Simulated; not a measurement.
# CuRh2O4 (I4_1/amd): relaxation of cell and ions, by script

What cell does CuRh2O4 (I4_1/amd) relax to? The task is a relaxation of cell and ions, for CuRh2O4 (I4_1/amd).

Program: an electronic-structure code, driven from Python. Level of theory: DFT r2SCAN, plane waves, PAW. These are calculated values, not measurements.

## Step 1: The structure

The structure is tetragonal, space group I4_1/amd (No. 141). Conventional cell: a = 6.176 Å, b = 6.176 Å, c = 7.901 Å, α = 90.00°, β = 90.00°, γ = 90.00°. Cu (site symmetry -4m2) has 4 O at 1.96 Å as nearest neighbours. Rh (site symmetry 2/m) has 6 O at 2.05 Å as nearest neighbours. Around O (site symmetry m) lie 1 Cu at 1.96 Å and 3 Rh at 2.05 Å.

The script holds or builds the structure itself.

## Step 2: The code

vcrelax_curh2o4.py

```python
import dft as az
import numpy as np

SIGMA = 0.3
TOLERANCE = 1e-05
CUTOFF_EV = 500
FUNCTIONAL = "r2scan"

def edges_and_angles(cell):
    cell = np.asarray(cell)
    a, b, c = np.linalg.norm(cell, axis=1)
    cosines = cell[1] @ cell[2] / (b * c), cell[0] @ cell[2] / (a * c), cell[0] @ cell[1] / (a * b)
    return (a, b, c, *np.degrees(np.arccos(cosines)))

structure = (
    az.Lattice.from_parameters(6.1756, 6.1756, 7.9006, alpha=90, beta=90, gamma=90)
    .space_group(141, hermann_mauguin="I41/amd", origin_choice=1)
    .atom("Cu", (0.0, 0.0, 0.0))
    .atom("Rh", (0.0, 0.25, 0.625))
    .atom("O", (0.0, 0.2193, 0.3663))
    .primitive()
)

calc = structure.calculation()
calc = calc.occupations(az.OccupationsMethod.FERMI_DIRAC, width=SIGMA)
calc = calc.kpoints(5)
calc = calc.scf(tolerance=TOLERANCE, algorithm="density_mixing")
calc = calc.basis(CUTOFF_EV).functional(FUNCTIONAL)
calc = calc.relax(fix_cell=["c", "angles"])
steps = []


def collect(event):
    if event["event"] == "relax_step":
        steps.append(event["data"])


res = calc.session().plan().execute(on_event=collect)
summary = res.report
print("step   energy (eV)     max comp. (eV/A)   P (GPa)  SCF")
for s in steps:
    print(f"{s['step']:4d} {s['lagrangian_ev']:15.5f} {s['allowed_force_max_ev_ang']:12.4f} {s['pressure_gpa']:10.3f} {s['n_scf']:5d}")

first, last = steps[0], steps[-1]
symbols = [site.symbol for site in res.lattice.sites]
print(f"energy gained {first['lagrangian_ev'] - last['lagrangian_ev']:.4f} eV in {len(steps) - 1} steps")
for label, vectors in (("before", first["cell_ang"]), ("after", res.lattice.cell_ang)):
    print(label, "a b c (A) {:.4f} {:.4f} {:.4f}  angles {:.2f} {:.2f} {:.2f}".format(*edges_and_angles(vectors)), f" V = {abs(np.linalg.det(vectors)):.3f} A^3")
print("final stress xx yy zz (GPa, compression positive):", np.round(np.diag(summary["stress_gpa"]), 3) + 0.0)

print("atom   start x y z (A)              end x y z (A)")
for symbol, a, b in zip(symbols, first["positions_ang"], last["positions_ang"]):
    print(f"{symbol:3s}", " ".join(f"{v:8.4f}" for v in a), "  ", " ".join(f"{v:8.4f}" for v in b))

print("relaxed fractional positions")
for site in res.lattice.sites:
    print(f"  {site.symbol:2s}", " ".join(f"{v % 1:8.5f}" for v in np.round(site.position_frac, 5)))

energy = summary["free_energy_ev"]
print("CuRh2O4: {:.6f} eV = {:.6f} Ry = {:.6f} Ha".format(energy, energy / 13.605693, energy / 27.211386))
print("Fermi level {:.4f} eV, {} k-points, {} symmetry operations".format(summary["fermi_energy_ev"], summary["n_kpoints"], summary["n_symmetry_ops"]))
```

## Step 3: The input behind the calls

The package turns the script's settings into the engine's input:

```yaml
crystal:
  lattice:
    a: 6.1756
    b: 6.1756
    c: 7.9006
    alpha: 90.0
    beta: 90.0
    gamma: 90.0
  space_group: 141
  setting:
    hermann_mauguin: I41/amd
    origin_choice: 1
  atoms:
    - { symbol: Cu, position: [0.0, 0.0, 0.0] }
    - { symbol: Rh, position: [0.0, 0.25, 0.625] }
    - { symbol: O, position: [0.0, 0.2193, 0.3663] }
  reduce_to_primitive: true
basis:
  ecutwfc: 500.0
kpoints:
  mp_grid:
    grid: [5, 5, 5]
hamiltonian:
  xc: r2scan
scf:
  algorithm: density_mixing
  convergence:
    dr2_threshold: 1.0e-05
  occupations:
    method: fermi_dirac
    width: 0.3
relax:
  cell:
    fix: [c, angles]
```

## Step 4: Launch

The run is started by

```console
$ python vcrelax_curh2o4.py
```

What it wrote:

```text
DeckWarning: scf.convergence.dr2_threshold = 1e-5 eV is looser than this run's default, which is 1e-7 eV or tighter. The error in the forces grows as the threshold's square root, so leave the key out unless less accurate forces are enough
DeckWarning: relax.cell: scf.convergence.dr2_threshold = 1e-5 eV is looser than the 1.4e-9 eV advised for a relaxation that steers and ends on the stress (1e-10 eV for each atom of the cell: 14). What an SCF threshold leaves in a stress goes as its square [...]
step   energy (eV)     max comp. (eV/A)   P (GPa)  SCF
   1    -43464.20002       0.4830      0.195     7
   2    -43464.26718       0.2485      1.854     6
   3    -43464.29613       0.0349      1.748     6
   4    -43464.29699       0.0047      2.034     3
   5    -43464.29696       0.0013      1.914     2
   6    -43464.29753       0.0010      1.914     3
energy gained 0.0975 eV in 5 steps
before a b c (A) 5.8885 5.8885 5.8885  angles 116.75 116.75 95.73  V = 150.657 A^3
after a b c (A) 5.8952 5.8952 5.8952  angles 116.68 116.68 95.85  V = 151.285 A^3
final stress xx yy zz (GPa, compression positive): [-4.000e-03 -4.000e-03  5.751e+00]
atom   start x y z (A)              end x y z (A)
Cu    3.0878  -3.0878   3.9503      3.0942  -3.0942   3.9503
Cu    0.0000   3.0878   1.9751      0.0000   3.0942   1.9751
Rh    3.0878  -1.5439   0.9876      3.0942  -1.5471   0.9876
Rh    0.0000  -1.5439   4.9379      0.0000  -1.5471   4.9379
Rh    1.5439   0.0000   2.9627      1.5471   0.0000   2.9627
Rh   -1.5439   0.0000   2.9627     -1.5471   0.0000   2.9627
O     0.0000   1.3543   2.8940      0.0000   1.3339   2.9237
O     0.0000  -1.3543   2.8940      0.0000  -1.3339   2.9237
O     3.0878  -1.3543   3.0315      3.0942  -1.3339   3.0018
O     3.0878   1.3543   3.0315      3.0942   1.3339   3.0018
O     1.3543   0.0000   5.0066      1.3339   0.0000   4.9769
O     4.4421   0.0000   0.9188      4.4282   0.0000   0.9485
O     1.7335   0.0000   0.9188      1.7603   0.0000   0.9485
O    -1.3543   0.0000   5.0066     -1.3339   0.0000   4.9769
relaxed fractional positions
  Cu  0.00000  0.00000  0.00000
  Cu  0.75000  0.25000  0.50000
  Rh  0.87500  0.62500  0.25000
  Rh  0.37500  0.62500  0.75000
  Rh  0.37500  0.62500  0.25000
  Rh  0.37500  0.12500  0.75000
  O   0.58561  0.37006  0.21555
  O   0.15451  0.37006  0.78445
  O   0.16439  0.87994  0.28445
  O   0.59549  0.87994  0.71555
  O   0.62994  0.84549  0.21555
  O   0.12006  0.83561  0.71555
  O   0.12006  0.40451  0.28445
  O   0.62994  0.41439  0.78445
CuRh2O4: -43464.297531 eV = -3194.566975 Ry = -1597.283488 Ha
Fermi level 13.1694 eV, 18 k-points, 16 symmetry operations
```

(Warnings from the package without file and line, shortened.)

It took 90 s on 1 thread of Intel Xeon Platinum 8488C (Sapphire Rapids), shared host; peak memory 1.1 GiB.

## Step 5: What the engine kept of the run

From the engine's report, whether the script printed it or not:

```
                                                                  item         value
                                                     SCF cycles in all            27
                                                       k-points solved            18
                                                           plane waves          3839
                                                                 bands            99
                                                     valence electrons           154
                                                      free energy (eV)  -43464.29753
                                                      Fermi level (eV)        13.169
lowest empty less highest filled level on the mesh, by band count (eV)        -0.336
                              pressure (GPa; positive when compressed)          1.91
```

## Step 6: Path of the relaxation

Step by step:

```csv
step,E - E(step 1) (eV/cell),largest force component (eV/Å),pressure (GPa),volume (Å³)
1,0.0000,0.4830,0.20,150.66
2,-0.0672,0.2485,1.85,150.33
3,-0.0961,0.0349,1.75,151.43
4,-0.0970,0.0047,2.03,151.22
5,-0.0969,0.0013,1.91,151.28
6,-0.0975,0.0010,1.91,151.28
```

Step 1 is the start. Step 6 repeats the geometry before it on a plane-wave basis chosen anew for that cell, so its energy need not be comparable with the rows above.

Lengths and angles in the start's conventional setting:

|  | before | after | change |
| --- | --- | --- | --- |
| a (Å) | 6.176 | 6.188 | +0.2 % |
| b (Å) | 6.176 | 6.188 | +0.2 % |
| c (Å) | 7.901 | 7.901 | 0.0 % |
| volume (Å³/atom) | 10.76 | 10.81 | +0.4 % |
| shortest distance (Å) | 1.962 | 2.000 | +1.9 % |
| space group (0.01 Å) | I4_1/amd | I4_1/amd | same |

The run keeps the 16 symmetry operations of the start, so it could not have lowered the symmetry.

## Step 7: Results

| quantity | value |
| --- | --- |
| free energy | -43464.2975 eV (-3104.5927 eV/atom) |
| moves of the relaxation | 4 |
| energy gained (ahead of the last change of basis) | 6.9 meV/atom |
| last largest force component | 0.0010 eV/Å |
| relaxed conventional cell | a = 6.188 Å, b = 6.188 Å, c = 7.901 Å, α = 90.00°, β = 90.00°, γ = 90.00° |
| space group at the end | I4_1/amd |

In words: The volume grew by 0.4 % over 4 moves, and the space group stayed I4_1/amd. No spin polarisation was allowed. Part of the cell is held or a pressure is applied, so the end point needn't be the zero-pressure lattice. The mesh is modest for a metal, so energies can be off by several to tens of meV an atom and pressures by half a GPa or more; differences at equal mesh fare better. An absolute Fermi energy rests on an arbitrary zero of the periodic potential and has no direct meaning. Energies along a relaxation are free energies. Rows at an unchanged volume are solved on a plane-wave basis chosen afresh for that cell, so the energy jumps there and such rows are no steps of the walk. The smearing is wide enough that free energy and stress hold a thermal part of the electrons. Without a Hubbard U or exact exchange, semilocal functionals often make such 3d compounds metallic or too weakly gapped.
